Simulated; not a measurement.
Run this with the Python package of the program (0.2.0) and show what comes out.

`run_robust.py`:
```python
# -*- coding: utf-8 -*-
import dft as az
import numpy as np


def main():
    vectors = np.array([
        [1.673743, 0.966336, 6.161052],
        [-1.673743, 0.966336, 6.161052],
        [0.0, -1.932672, 6.161052],
    ])
    cell = (
        az.Lattice.of(vectors)
        .atom("K", [0.0, 0.0, 0.0])
        .atom("Lu", [0.5, 0.5, 0.5])
        .atom("O", [0.227334, 0.227334, 0.227334])
        .atom("O", [0.772666, 0.772666, 0.772666])
    )

    calc = (
        cell.calculation()
        .functional(az.Functional.R2SCAN)
        .kpoints(6, 6, 6)
        .occupations("fixed")
    )

    token = az.CancelToken()


    def watch(event):
        if event["event"] == "scf_iter":
            row = event["data"]
            print(f"iteration {row['iter']:2d}  Harris-Foulkes {row['harris_foulkes_ev']:.5f} eV  residual {row['dr2_ev']:.2e} eV")
            if row["dr2_ev"] < 1e-3:
                token.cancel()


    try:
        calc.session().plan().execute(on_event=watch, cancel=token)
        print("finished before the stop was seen")
    except az.CancelledError:
        print("stopped by the token")


if __name__ == "__main__":
    main()
```

Running `python run_robust.py` prints:
```text
DeckWarning: basis.ecutwfc = 500 eV, auto-derived from the records' recommended cutoffs: set by K (their level for a meta-GGA)
iteration  1  Harris-Foulkes -17430.15262 eV  residual 4.02e-02 eV
iteration  2  Harris-Foulkes -17430.22755 eV  residual 1.47e-02 eV
iteration  3  Harris-Foulkes -17430.21674 eV  residual 4.54e-03 eV
iteration  4  Harris-Foulkes -17430.21623 eV  residual 2.64e-04 eV
stopped by the token
```
(Warnings from the package without file and line.)

Caveats:
- Total energies depend on the potentials; only differences at equal settings carry meaning. A total without «per atom» is that of the cell as typed.
- The structure comes from a database of computed cells and needn't be a stable or known phase.
- Wall time of the script: 4.5 s on 1 thread of Arm Neoverse V1, on a shared host, peak memory 0.5 GiB.

(A comment or docstring line of the script was reworded after the run, the code is as it ran; lines on the test bed's own set-up are left out of the output.)
